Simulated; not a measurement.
# ZnS (F-43m): In in place of Zn, part 3 of 3

What happens around In in place of Zn in ZnS (F-43m)? The defect sits in a supercell of 32 host atoms, whose cell is held, in several charge states.

DFT PBE, scalar-relativistic, plane waves, PAW.

**9. The log goes on: In_Zn, charge +1, atoms relaxed at the host's cell**

The log, continued:

```text
  atom   5  Zn    -0.00113760     0.00348933     0.00113760
  atom   6  Zn    -0.00348933     0.00113760     0.00113760
  atom   7  Zn    -0.00113760    -0.00348933    -0.00113760
  atom   8  Zn     0.00348933     0.00113760    -0.00113760
  atom   9  Zn    -0.00113760    -0.00113760    -0.00348933
  atom  10  Zn     0.00113760     0.00348933    -0.00113760
  atom  11  Zn     0.00348933    -0.00113760     0.00113760
  atom  12  Zn     0.00113760    -0.00113760     0.00348933
  atom  13  Zn    -0.00000000     0.00000000    -0.00000000
  atom  14  Zn    -0.00113760     0.00113760     0.00348933
  atom  15  Zn     0.00113760    -0.00348933     0.00113760
  atom  16  Zn    -0.00348933    -0.00113760    -0.00113760
  atom  17  S     -0.00242695     0.00242695     0.00242695
  atom  18  S     -0.00003905    -0.00120127     0.00120127
  atom  19  S     -0.00120127     0.00120127    -0.00003905
  atom  20  S     -0.00120127    -0.00003905     0.00120127
  atom  21  S      0.00242695     0.00242695    -0.00242695
  atom  22  S     -0.00242695    -0.00242695    -0.00242695
  atom  23  S      0.00120127     0.00120127     0.00003905
  atom  24  S     -0.00120127    -0.00120127     0.00003905
  atom  25  S      0.00120127     0.00003905     0.00120127
  atom  26  S      0.00120127    -0.00003905    -0.00120127
  atom  27  S     -0.00120127     0.00003905    -0.00120127
  atom  28  S      0.00120127    -0.00120127    -0.00003905
  atom  29  S      0.00003905     0.00120127     0.00120127
  atom  30  S      0.00242695    -0.00242695     0.00242695
  atom  31  S     -0.00003905     0.00120127    -0.00120127
  atom  32  S      0.00003905    -0.00120127    -0.00120127
  max |Σ_I F_I| component: 2.17e-18 eV/Å
--- Charged-cell corrections in eV (Makov–Payne, q = +1.000 e, ε = 9.373) ---
  F (periodic)     = -69848.838151  (uncorrected; the corrections below are reported, never added to it)
  E_corr1          = +0.256822  (monopole, q²α_M/2εL)
  F Makov-Payne    = -69848.581329  (F + E_corr1; no measured alignment; for a localised charge, not one spread in a band: unchecked)
  no potential alignment in this run, which stands beside a crystal: run the host's input off dft write-host-input, and read the two finished runs by dft place-levels (neither reads a slab, a wire or a sheet, whose cell leaves a vacuum)
--- Band table (eV) ---
  k-point 0: bands = ["-8.5190", "-8.5190", "-8.5190", "-8.2218", "-8.2218", "-7.0315", "-6.8514", "-6.8514", "-6.8514", "-6.3037", "-6.2330", "-6.2330", "-6.2330", "-6.2318", "-6.2318", "-6.2308", "-6.2308", "-6.2308", "-6.1737", "-6.1737", "-6.1737", "-0.5522", "-0.4441", "-0.4441", "-0.4441", "-0.4361", "-0.4361", "-0.4333", "-0.4333", "-0.4333", "-0.4295", "-0.4295", "-0.4295", "-0.4138", "-0.4060", "-0.4060", "-0.4060", "-0.3981", "-0.3981", "-0.3981", "-0.3380", "-0.3380", "-0.3380", "-0.3371", "-0.3371", "-0.2894", "-0.2889", "-0.2889", "-0.2889", "-0.2626", "-0.2626", "-0.2579", "-0.2579", "-0.2579", "-0.2103", "-0.2103", "-0.2103", "-0.1881", "-0.1541", "-0.1541", "-0.1541", "-0.1491", "-0.1491", "-0.1491", "-0.1221", "-0.1221", "-0.0163", "-0.0163", "-0.0163", "-0.0050", "-0.0050", "-0.0050", "0.0089", "0.0089", "0.0244", "0.0244", "0.0244", "0.0255", "0.0531", "0.0531", "0.0531", "0.0568", "0.0568", "0.0568", "0.0667", "0.0667", "0.0667", "0.1278", "0.1490", "0.1490", "0.1671", "0.1671", "0.1671", "0.1687", "0.1687", "0.1687", "0.8177", "1.3054", "1.3054", "1.3054", "1.3126", "1.3126", "1.3190", "1.3190", "1.3190", "1.3662", "1.3662", "1.3662", "2.8543", "2.8824", "2.8824", "2.8824", "3.2285", "3.2285", "3.2285", "3.3703", "3.3703", "3.3703", "3.3717", "3.3717", "3.3910", "3.4232", "3.4232", "3.4232", "4.0617", "4.0617", "4.0617", "4.1554", "4.1554", "4.1554", "4.1723", "4.1811", "4.1811", "4.2336", "4.2336", "4.2336", "5.1738", "5.1738", "5.1738", "5.2880", "5.2880", "5.3047", "5.3047", "5.3047", "8.3992", "9.1543", "9.1543", "9.1543", "9.6171", "9.8827", "9.8827", "9.8827", "10.0500", "10.0500", "10.0500", "10.0546", "10.0546", "10.0546", "10.1567", "10.1567", "11.2980", "11.4447", "11.4447", "11.4447", "11.6128", "11.6128", "11.7052", "11.7052", "11.7052", "11.7998", "11.7998", "11.7998", "12.4074", "12.4074", "12.4074", "12.5948"]
  k-point 1: bands = ["-8.5190", "-8.5188", "-8.5188", "-8.2218", "-8.2218", "-7.1889", "-6.7333", "-6.6257", "-6.6199", "-6.6199", "-6.4282", "-6.3678", "-6.3634", "-6.3634", "-6.2728", "-6.1609", "-6.1457", "-6.1457", "-6.1363", "-6.0471", "-6.0471", "-0.5930", "-0.4974", "-0.4824", "-0.4715", "-0.4593", "-0.4593", "-0.4486", "-0.4328", "-0.4328", "-0.4158", "-0.3920", "-0.3920", "-0.3806", "-0.3753", "-0.3679", "-0.3679", "-0.3667", "-0.3569", "-0.3539", "-0.3494", "-0.3494", "-0.3481", "-0.3334", "-0.3334", "-0.3327", "-0.3302", "-0.3185", "-0.3072", "-0.2956", "-0.2956", "-0.2573", "-0.2342", "-0.2342", "-0.2186", "-0.2186", "-0.1720", "-0.1509", "-0.1349", "-0.1288", "-0.1288", "-0.0993", "-0.0746", "-0.0746", "-0.0744", "-0.0579", "-0.0394", "-0.0394", "-0.0391", "-0.0305", "-0.0197", "-0.0197", "-0.0182", "-0.0081", "-0.0076", "-0.0076", "0.0014", "0.0059", "0.0180", "0.0180", "0.0300", "0.0401", "0.0432", "0.0462", "0.0462", "0.0515", "0.0614", "0.0713", "0.0755", "0.0870", "0.1722", "0.1839", "0.1839", "0.2441", "0.2832", "0.2832", "0.7439", "1.1305", "1.1305", "1.1391", "1.2118", "1.2278", "1.2977", "1.3153", "1.3153", "1.3427", "1.8605", "2.5227", "2.5870", "2.5870", "2.6397", "2.7451", "2.7451", "2.7892", "2.8075", "3.2195", "3.2657", "3.2657", "3.3295", "3.7667", "3.7667", "3.8985", "3.9509", "3.9509", "4.0065", "4.0576", "4.0576", "4.0714", "4.1033", "4.1366", "4.1427", "4.1722", "4.1722", "4.6076", "4.7906", "4.7906", "4.7962", "4.8137", "4.8773", "4.8812", "4.8812", "4.9172", "5.3213", "5.3213", "8.5058", "9.1965", "9.3888", "9.7114", "9.7114", "9.7262", "9.9410", "9.9410", "10.0025", "10.2638", "10.4070", "10.4070", "10.5007", "10.5467", "10.5906", "10.7785", "10.7785", "10.7885", "10.9903", "11.0802", "11.0802", "11.1061", "11.1483", "11.3021", "11.7456", "11.9634", "11.9634", "12.0622", "12.1367", "12.1980", "12.1980", "12.3006"]
--- Relaxed structure (4 steps of the walk, 4 accepted, 0 SCFs on fresh bases) ---
  F+E_penalty+E_count = -69848.83815064 eV   max|allowed force component| = 3.489e-3 eV/Å
  atoms:
    - { symbol: In, position: [0.25000000000000006, 0.5, 0.25] }
    - { symbol: Zn, position: [0.5063425825659096, 0.24879319575462794, 0.25] }
    - { symbol: Zn, position: [0.75, 0.0, 0.24999999999999994] }
    - { symbol: Zn, position: [0.7500000000000001, 0.5, 0.7500000000000001] }
    - { symbol: Zn, position: [-0.0012068042453721476, 0.5, 0.5063425825659096] }
    - { symbol: Zn, position: [0.25, 0.24879319575462788, 0.5063425825659096] }
    - { symbol: Zn, position: [0.5012068042453721, 0.007549386811281679, 0.5012068042453721] }
    - { symbol: Zn, position: [0.7575493868112818, 0.7512068042453721, 0.501206804245372] }
    - { symbol: Zn, position: [0.9987931957546278, 0.7563425825659095, 0.25] }
    - { symbol: Zn, position: [0.5063425825659096, 0.5, -0.0012068042453721485] }
    - { symbol: Zn, position: [0.7424506131887184, 0.24365741743409036, -0.006342582565909555] }
    - { symbol: Zn, position: [-0.006342582565909555, 0.24365741743409036, 0.7424506131887184] }
    - { symbol: Zn, position: [0.24999999999999997, 1.0, 0.75] }
    - { symbol: Zn, position: [0.501206804245372, 0.751206804245372, 0.7575493868112817] }
    - { symbol: Zn, position: [-0.006342582565909539, -0.007549386811281687, -0.006342582565909539] }
    - { symbol: Zn, position: [0.25, 0.7563425825659096, -0.0012068042453720618] }
    - { symbol: S, position: [0.2499999999999999, 0.4999999999999999, -0.013288968116626595] }
    - { symbol: S, position: [0.4984215279489319, 0.2494128490559616, -0.0005871509440383144] }
    - { symbol: S, position: [0.7509913211070297, 0.000991321107029819, 0.0015784720510680916] }
    - { symbol: S, position: [0.7490086788929702, 0.5, 0.5005871509440383] }
    - { symbol: S, position: [-0.013288968116626554, 0.4999999999999999, 0.24999999999999992] }
    - { symbol: S, position: [0.25, 0.2367110318833734, 0.25] }
    - { symbol: S, position: [0.5005871509440384, -0.000991321107029694, 0.2500000000000001] }
    - { symbol: S, position: [0.7490086788929702, 0.7505871509440383, 0.25] }
    - { symbol: S, position: [-0.0005871509440382727, 0.7484215279489319, -0.0005871509440382727] }
    - { symbol: S, position: [0.5005871509440383, 0.5, 0.7490086788929702] }
    - { symbol: S, position: [0.7509913211070297, 0.25157847205106804, 0.7509913211070297] }
    - { symbol: S, position: [-0.0005871509440383144, 0.24941284905596164, 0.49842152794893196] }
    - { symbol: S, position: [0.2500000000000001, -0.000991321107029694, 0.5005871509440384] }
    - { symbol: S, position: [0.5132889681166264, 0.7632889681166264, 0.5132889681166264] }
    - { symbol: S, position: [0.0015784720510680361, 0.0009913211070297634, 0.7509913211070297] }
    - { symbol: S, position: [0.24999999999999997, 0.7505871509440383, 0.7490086788929702] }
```

It took 31 s on 8 threads of Arm Neoverse V1, shared host; peak memory 1.5 GiB.

Step by step:

| step | energy from step 1 (eV/cell) | largest force component (eV/Å) |
| --- | --- | --- |
| 1 | 0.0000 | 0.6908 |
| 2 | -0.3402 | 0.1112 |
| 3 | -0.3714 | 0.0405 |
| 4 | -0.3745 | 0.0035 |

Step 1 is the start.

The largest move, 0.14 Å, is shared by several atoms, S21 among them.

Result: free energy -69848.838 eV, gap on the mesh 3.08 eV.

Density in a lattice plane of the grid's cell (edges 9.43 and 9.43 Å, at 0.500 of the third edge), which holds In and Zn and S.

Ten even steps from ' ' (-0.06 e/Å³) to '@' (45.97 e/Å³):
```
                        ..                      
                                                
                                                
                                    ..          
                                  ::@@::        
                                    ..          
                                                
                                                
::..                                            
@@..                                          ::
                                                
                                                
                                                
            ....                                
          ..::..                                
          ....                                  
                                                
                                                
                        ....                    
                      ..@@--                    
```
Columns run along the first of these edges and rows up along the second, over one cell in 24 and 20 even steps from the bottom left corner. Atoms in the plane (fractional): In at (0.25, 0.25), Zn at (0.75, 0.75), Zn at (1.00, 0.51), Zn at (0.51, 1.00), S at (0.25, 0.99), S at (0.75, 0.50), S at (0.99, 0.25), S at (0.50, 0.75).

ELF in the same plane.

Values, 12 rows by 12 columns:
```
0.01 0.35 0.85 0.76 0.70 0.17 0.15 0.26 0.11 0.07 0.10 0.05
0.01 0.13 0.45 0.33 0.05 0.58 0.89 0.84 0.29 0.18 0.17 0.10
0.01 0.02 0.01 0.01 0.21 0.79 0.02 0.89 0.16 0.00 0.18 0.07
0.09 0.11 0.05 0.01 0.33 0.83 0.79 0.61 0.17 0.16 0.29 0.11
0.15 0.18 0.10 0.02 0.11 0.36 0.24 0.05 0.61 0.89 0.84 0.26
0.00 0.19 0.07 0.01 0.02 0.01 0.01 0.24 0.79 0.02 0.89 0.15
0.17 0.29 0.10 0.11 0.13 0.06 0.01 0.36 0.83 0.79 0.58 0.17
0.89 0.81 0.23 0.27 0.25 0.13 0.02 0.11 0.33 0.21 0.05 0.70
0.01 0.87 0.22 0.00 0.27 0.11 0.01 0.02 0.01 0.01 0.33 0.76
0.80 0.47 0.25 0.22 0.23 0.10 0.07 0.10 0.05 0.01 0.45 0.85
0.19 0.06 0.47 0.87 0.81 0.29 0.19 0.18 0.11 0.02 0.13 0.35
0.01 0.19 0.80 0.01 0.89 0.17 0.00 0.15 0.09 0.01 0.01 0.01
```
Columns run along the first of these edges and rows up along the second, over one cell in 12 and 12 even steps from the bottom left corner. Atoms in the plane (fractional): In at (0.25, 0.25), Zn at (0.75, 0.75), Zn at (1.00, 0.51), Zn at (0.51, 1.00), S at (0.25, 0.99), S at (0.75, 0.50), S at (0.99, 0.25), S at (0.50, 0.75).

Both are smooth fields of the valence electrons: close to the nuclei they are not physical.

Maxima of ELF outside the ion cores: 0.90 on the S–Zn line, 0.8 Å from S; 0.87 on the S–In line, 0.9 Å from S; 0.87 in the shell around S, 0.9 Å from S.

**10. How the shell moved**

| state | neighbours of the first change (round the atom where it ends) | largest move from the ideal sites (Å) | cell moment (μB) | gap on the mesh (eV) |
| --- | --- | --- | --- | --- |
| ideal sites | 4 S at 2.36 Å |  | 0.00 |  |
| charge 0 | 4 S at 2.62 Å | 0.26 | 1.00 | 0.17 |
| charge +1 | 4 S at 2.48 Å | 0.13 | 0.00 | 3.08 |

**11. Charge states against the Fermi level**

dft place-levels adds the point-charge and alignment terms and sets the Fermi level at the host's valence top:

| charge | point-charge term (eV) | alignment (eV) | energy over the neutral state (eV) |
| --- | --- | --- | --- |
| +1 | 0.26 | 0.22 | -2.26 |
| 0 | 0.00 | 0.00 | 0.00 |

| Fermi level (eV) | lowest charge |
| --- | --- |
| 0.00 | +1 |
| 0.25 | +1 |
| 0.50 | +1 |
| 0.76 | +1 |
| 1.01 | +1 |
| 1.26 | +1 |
| 1.51 | +1 |
| 1.77 | +1 |
| 2.02 | +1 |

**12. Summary of results**

The summary covers parts 1 to 3.

```
                              quantity           value
             formation energy, neutral         1.99 eV
                 largest move, neutral          0.26 Å
                              host gap         2.02 eV
transition levels over the valence top  (+1/0) 2.26 eV
```

With atoms taken from and given to the elements' standard states, the neutral defect costs 1.99 eV; that is one limit of the chemical potentials, and it holds no correction for gases. In the neutral cell the 4 nearest neighbours move out by 0.26 Å on average. With charge the mean shift is +0.12 Å at +1. Charge +1 is lowest over the whole gap. The level (+1/0) falls outside the gap. The program doubts the potential alignment. The levels are placed in the host's semilocal Kohn-Sham gap. A cell of 32 atoms is small: the defect feels its images, and no test of size was made.
